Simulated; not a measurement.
# WS2 (Tungstenite): properties at the relaxed cell

The task, for WS2 (Tungstenite): see whether it has a gap, which orbitals make up the states near it and how charge is shared, get the carriers' masses and compare with the cell as listed.

Program: an electronic-structure code. Level of theory: DFT PBE+D3(BJ), scalar-relativistic, plane waves, PAW. These are calculated values, not measurements.

2 further runs of the same task are left out: 2 set aside as unsound or not needed.

**1. The starting structure**

Symmetry: R3m, No. 160, trigonal system. The conventional cell has a = 3.157 Å, b = 3.157 Å, c = 18.117 Å, α = 90.00°, β = 90.00°, γ = 120.00°. W (site symmetry 3m) is surrounded by 6 S at 2.41 Å. S (site symmetry 3m) has 3 W at 2.41 Å as nearest neighbours.

Structure file:

```
CELL_PARAMETERS angstrom
1.57853 0.91136 6.03892
-1.57853 0.91136 6.03892
0.00000 -1.82273 6.03892
ATOMIC_POSITIONS crystal
W 0.00066 0.00066 0.00066
S 0.24721 0.24721 0.24721
S 0.42083 0.42083 0.42083
```

It is the result of an earlier relaxation at this level (volume 17.38 Å³/atom; gap on the mesh: 0.91 eV).

**2. Static run: bands, density of states and charges**

input.yaml reads:

```yaml
crystal:
  lattice:
    - [1.5785298442, 0.9113646305, 6.0389213181]
    - [-1.5785298442, 0.9113646305, 6.0389213181]
    - [0.0, -1.822729261, 6.0389213181]
  atoms:
    - { symbol: W, position: [0.000655957, 0.000655957, 0.000655957] }
    - { symbol: S, position: [0.2472102229, 0.2472102229, 0.2472102229] }
    - { symbol: S, position: [0.4208338201, 0.4208338201, 0.4208338201] }
basis:
  ecutwfc: 420
kpoints:
  mp_grid: { grid: [12, 12, 12] }
  band_path:
    path:
      - [[0.0, 0.0, 0.0], [-0.5, -0.5, -0.5], [-0.5, -0.18185025, -0.81814975]]
      - [[-0.18185025, 0.18185025, -0.5], [0.0, 0.0, -0.5], [0.0, 0.0, 0.0], [0.0, 0.34092513, -0.34092513]]
      - [[-0.34092513, 0.0, -0.65907487], [-0.5, 0.0, -0.5], [0.0, 0.0, 0.0]]
    npoints: 14
hamiltonian:
  xc: pbe
  dispersion: d3bj
scf:
  occupations: { method: gaussian, width: 0.02 }
  n_extra_bands: 7
output:
  forces: true
  stress: true
  eigenvalues: true
  populations: true
  dos: { projected: true, de: 0.02, nscf_kmesh: { grid: [18, 18, 18] } }
  bader: true
  write_density: true
  write_potential: true
  elf: true
  volumetric_format: npy
```

On the command line:

```console
$ dft run input.yaml --threads 1 --pin off --max-ram 2560MiB --backend cpu --events-out ev --progress --plain --runs-dir out
```

The program printed:

```text
Warning: RAYON_NUM_THREADS=1 ignored (pool sized by the plan → 1); use --threads N
basis.fft_grid_basis auto: the FFT boxes are laid along the combinations [[1, -1, 0], [0, 1, 0], [0, -1, 1]] of the cell's own vectors, 3.157, 6.308 and 3.157 Å long. The dense box has 24×45×24 points. Along the cell's own vectors, as sized, it would have 45×45×45, 3.52 times as many. Of the 6 symmetry operations that the crystal satisfies within crystal.symmetry.tolerance (time reversal apart; of a slab, those that keep its plane) the dense box along the cell's own vectors carries 6, and the one as laid loses 4 of those. basis.fft_grid_basis: typed keeps the cell's own vectors: state it where this run's energies or levels are differenced outside the engine with another run's, or held beside a run that keeps those vectors. Those combinations have planes normal to reciprocal vector 3, as the cell's own vectors have. Each planar average written beside output.write_density, output.write_potential has a row for each plane of the box: 24. The volumetric files lie along those combinations, not along the cell's own vectors: a cube or XSF file states them, and fields.json those of NumPy files.
scf.n_extra_bands = 7 over 13 filled bands (N_el = 26.0): the run solves 20 bands
Engine: dft, aarch64-unknown-linux-gnu
Pseudopotentials: kind: paw
Pseudopotential: W, paw, valence charge 14, recommended cutoff 420 eV (normal), W.paw
Pseudopotential: S, paw, valence charge 6, recommended cutoff 420 eV (normal), S.paw
Functional definition: PBE
  parameter kappa = 0.804
  parameter beta = 0.06672455060314922
  exchange = pbe_x(kappa = kappa, mu = beta*pi^2/3)
  correlation = pbe_c(beta = beta)
Crystal: 3 atoms, lattice volume = 52.126 Å³
Basis set: ecut = 420 eV, 999 PW (Γ), FFT grids on a1−a2, a2, −a2+a3, exchange–correlation on 48×90×48 points (8 copies of the dense FFT grid, shifted against one another)
Bands: 20, of which v1, the nominal top of the filled ones, is band 13 counted from 1 (12 counted from 0)
Symmetry: 6 space group operations
Space group: R3m (ITA 160), of the structure as read, at distance tolerance 3.7e-5 Å
k-points: 189 of 1728 (time reversal used)
Non-local potential: W, projectors of the file, l = 0: 3, l = 1: 2, l = 2: 2, l = 3: 1
Non-local potential: S, projectors of the file, l = 0: 2, l = 1: 2, l = 2: 2
PAW form: soft (Blöchl's): semilocal exchange-correlation on the pseudo side does not see the compensation charge
PAW one-centre angular grid: W, 590 points (default); XC on 64 Gauss nodes
PAW one-centre angular grid: S, 110 points (default); XC on 64 Gauss nodes
Initial density: superposition of atomic densities (neutral atoms: chi_scale 0, normalization atom), corrected by the library's trained network
Initial wavefunctions: pseudopotential atomic-orbital guess
Functional: x = pbe(κ = 0.804, μ = 0.2195149727645171), c = pbe(β = 0.06672455060314922)
SCF iter   1: F=—  HF=-12192.653436 eV  |F-HF|=—  |Δ(HF+E_count)|=         —  Δρ=5.17e-3  dr2=5.39e-3  ethr=1.77e-3  ⟨swp⟩=6.1  Hψ=21931  notcnv=0
preconditioner: auto → none  [insulator: Δε(μ)=0.917 eV  Ē_g=10.863 eV  σ=0.020 eV  W_gap=1.00  n_scr=16 (ndim 8)  ℏωp=21.8 eV  f_vac=0.009  D(μ)=0.00/eV (n_scr^D=0)  ε∞_Penn≈5.0]
SCF iter   2: F=—  HF=-12192.656745 eV  |F-HF|=—  |Δ(HF+E_count)|=   3.31e-3  Δρ=2.68e-3  dr2=1.91e-3  ethr=2.07e-5  ⟨swp⟩=2.5  Hψ=7268  notcnv=0  defer=469
SCF iter   3: F=—  HF=-12192.658667 eV  |F-HF|=—  |Δ(HF+E_count)|=   1.92e-3  Δρ=7.82e-4  dr2=4.98e-4  ethr=7.36e-6  ⟨swp⟩=2.0  Hψ=5465  notcnv=0  defer=469
SCF iter   4: F=—  HF=-12192.658680 eV  |F-HF|=—  |Δ(HF+E_count)|=   1.22e-5  Δρ=1.21e-4  dr2=1.35e-5  ethr=1.92e-6  ⟨swp⟩=2.0  Hψ=4567  notcnv=0  defer=469
SCF iter   5: F=—  HF=-12192.658681 eV  |F-HF|=—  |Δ(HF+E_count)|=   1.74e-6  Δρ=2.61e-5  dr2=1.16e-7  ethr=5.21e-8  ⟨swp⟩=2.0  Hψ=4657  notcnv=0  defer=469
SCF iter   6: F=-12192.658682 eV  HF=-12192.658682 eV  |F-HF|=5.94e-9  |Δ(HF+E_count)|=   3.43e-7  Δρ=4.25e-6  dr2=7.02e-9  ethr=3.85e-10  ⟨swp⟩=14.3  Hψ=29241  notcnv=0
SCF 1 converged in 6 iterations: F = -12192.658682 eV  dr2 = 7.02e-9
NSCF: frozen V_eff on 101 k-points
NSCF: frozen V_eff on 580 k-points
SCF converged after 6 iterations
Free energy (F): -12192.658682 eV
Harris-Foulkes:  -12192.658682 eV  (|F-HF|=5.94e-9)
Internal energy: -12192.658682 eV  (E = F + TS)
E sigma→0 (E₀):  -12192.658682 eV
Fermi energy:    12.641787 eV
--- Per-component energies (eV) ---
  E_band       = -177.143765
  E_kinetic    = 667.341206
  E_local      = -1661.666238  (includes V_loc(G=0)·N_el)
  E_nonlocal   = 57.434009
  E_hartree    = 655.289766
  E_xc         = -462.632438
  E_vxc        = -415.693599  (∫ρ·V_xc dr)
  E_paw        = -9763.171027  (= ΣΔE_a)
  E_vpaw       = -135.137263  (= ΣTr[D̂ρ^β])
  E_aug_tail   = -0.000061  (compensation charges beyond the density's cutoff)
  E_ewald      = -1683.942995
  E_disp       = -1.310904  (pairwise vdW)
  E_smearing   = -0.000000  (= −TS)
  E_closure    = 0.000000  (closes the sum)
  Σ components = -12192.658682   (vs F -12192.658682, Δ=0.00e0)
--- Forces (eV/Å), atoms counted from 1 ---
  atom   1  W      0.00000000    -0.00000000    -0.00142412
  atom   2  S      0.00000000     0.00000000     0.00190656
  atom   3  S      0.00000000     0.00000000    -0.00048331
  max |Σ_I F_I| component: 8.69e-7 eV/Å
--- Stress (GPa, compression-positive) ---
        0.036745       0.000000       0.000000
        0.000000       0.036745      -0.000000
        0.000000      -0.000000       0.016428
  P = ⅓ Tr σ = 0.0300 GPa (0.300 kbar)
--- Band table (eV; the first three rows and the last of 189) ---
  k-point 0: bands = ["-62.4601", "-26.7618", "-26.5796", "-26.5796", "-3.5850", "-1.5234", "4.3511", "8.6233", "8.6233", "9.8355", "9.8355", "10.7589", "10.8341", "14.3027", "14.3027", "14.6143", "14.6143", "16.8363", "19.7933", "20.9783"]
  k-point 1: bands = ["-62.4588", "-26.7573", "-26.6046", "-26.5854", "-3.4653", "-1.4908", "4.5002", "8.3196", "8.7412", "9.4101", "9.6459", "10.7359", "10.9812", "14.2077", "14.3236", "14.4643", "14.5679", "17.3800", "20.2538", "20.8907"]
  k-point 2: bands = ["-62.4553", "-26.7449", "-26.6723", "-26.6012", "-3.1229", "-1.3974", "4.9066", "7.6119", "8.6242", "9.0657", "9.2077", "10.6081", "10.8762", "13.6301", "14.3008", "14.5249", "14.9918", "18.4640", "20.4741", "21.1325"]
  k-point 188: bands = ["-62.4601", "-26.7619", "-26.5797", "-26.5797", "-3.2863", "-2.0797", "5.5944", "8.1285", "8.5995", "8.5995", "9.8847", "9.8847", "12.1851", "14.3854", "14.3854", "14.4704", "14.4704", "17.0531", "20.4000", "21.7525"]
--- Löwdin populations: 3 sites ---
  site symbol       q [e]
     0      W     13.5473
     1      S      6.1067
     2      S      6.1113
  spilling = 0.009026 (of n_electrons = 26.000000)
--- Bader charges: 3 sites ---
  site symbol  charge [e]  shift [e]
     0      W      1.3654     0.0050
     1      S     -0.6819     0.0025
     2      S     -0.6835     0.0025
  estimated error of the sums over rays = 7.5e-4 e
```

Run time: 2.8 min. Hardware: 1 thread of Arm Neoverse N1, shared host; peak memory 0.58 GiB.

Site by site:

```
atom  Löwdin electrons  Bader charge (e)  Bader volume (Å³)
  W1             13.55             +1.37               12.9
  S2              6.11             -0.68               19.6
  S3              6.11             -0.68               19.7
```

The Löwdin counts miss 0.23 of the 26 electrons, which the atomic orbitals do not span, so they are no charges.

bands.tsv at the labelled points (eV, zero at the valence-band top; the bands nearest the gap):

```
point  band 10  band 11  band 12  band 13  band 14  band 15  band 16  band 17
    Γ    -2.35    -2.35    -1.43    -1.35     2.12     2.12     2.43     2.43
    T    -3.58    -2.30    -2.30     0.00     2.20     2.20     2.29     2.29
   H2    -4.74    -4.17    -3.10    -0.75     1.23     2.44     3.46     4.78
   H0    -4.74    -4.17    -3.10    -0.75     1.23     2.44     3.46     4.78
    L    -4.22    -2.62    -1.85    -1.80     2.25     2.50     3.57     3.69
    Γ    -2.35    -2.35    -1.43    -1.35     2.12     2.12     2.43     2.43
   S0    -4.75    -4.08    -3.16    -0.73     1.20     2.45     3.40     4.83
   S2    -4.75    -4.08    -3.16    -0.73     1.20     2.45     3.40     4.83
    F    -4.11    -3.32    -2.12    -1.62     2.20     2.67     3.11     4.32
    Γ    -2.35    -2.35    -1.43    -1.35     2.12     2.12     2.43     2.43
```

Highest filled and lowest empty level along the path:

```
distance (1/Å)  highest filled (eV)  lowest empty (eV)
          0.00                -1.35               2.12
          0.15                -0.68               2.13
          0.30                -0.23               2.17
          0.45                -0.02               2.20
          0.70                -0.22               2.10
          1.06                -1.43               1.57
          1.42                -1.55               2.21
          1.79                -0.75               1.23
          1.94                -0.83               1.29
          2.15                -1.19               1.79
          2.36                -1.49               2.16
          2.59                -1.84               2.23
          2.93                -1.98               1.54
          3.26                -1.35               1.38
          3.59                -1.30               2.10
          3.96                -1.29               1.72
          4.35                -1.60               0.91
          4.74                -1.17               1.44
          5.03                -0.73               1.20
          5.21                -0.93               1.58
          5.39                -1.18               2.05
          5.57                -1.49               2.20
          5.83                -1.76               2.08
          6.18                -1.75               1.57
          6.52                -1.05               1.66
          6.86                -1.35               2.12
```

Counts of states by energy window (eV from the valence-band top), total and by projection:

```csv
from,to,total,W 5d,S 3p
-7,-6,2.13,0.62,1.31
-6,-5,2.12,0.54,1.32
-5,-4,2.46,0.75,1.54
-4,-3,1.95,0.66,1.20
-3,-2,2.69,0.58,1.97
-2,-1,1.92,1.10,0.71
-1,0,0.28,0.17,0.09
0,1,0.01,0.01,0.00
1,2,1.89,1.15,0.59
2,3,3.52,2.12,1.07
3,4,1.75,0.84,0.69
4,5,1.01,0.41,0.32
5,6,0.79,0.05,0.12
```

Below -7 eV lie 12 or so more states.

Axes a, b and c in the maps are those of this run's conventional cell (a, b, c = 3.157, 3.157, 18.117 Å).

Density in a lattice plane of the grid's cell (edges 3.16 and 18.12 Å, at 0.000 of the third edge), which holds W and S.

Ten even steps from '0' (-0.01 e/Å³) to '9' (4.38 e/Å³):
```
210101
000100
000000
000000
001110
000100
001110
001110
000000
000000
220002
121012
001110
110001
021012
110001
000000
000100
210101
891019
```
Columns run along the first of these edges and rows up along the second, over one cell in 6 and 20 even steps from the bottom left corner. Atoms in the plane (fractional): W at (0.00, 0.00), S at (0.00, 0.25), S at (0.00, 0.42).

ELF in the same plane.

Ten even steps from '0' (0.00) to '9' (0.94):
```
425652
137873
001210
004640
027972
222322
432223
027872
016861
520002
896069
276167
332323
662126
067176
994049
001410
137873
425652
072327
```
Columns run along the first of these edges and rows up along the second, over one cell in 6 and 20 even steps from the bottom left corner. Atoms in the plane (fractional): W at (0.00, 0.00), S at (0.00, 0.25), S at (0.00, 0.42).

Both are smooth fields of the valence electrons: close to the nuclei they are not physical.

Maxima of ELF outside the ion cores: 0.95 beside S, off the lines to its neighbours, 0.8 Å from S; 0.87 on the S–W line, 0.8 Å from S; 0.87 in the shell around S, 0.8 Å from S.

(Continued in part 2 of 2.)
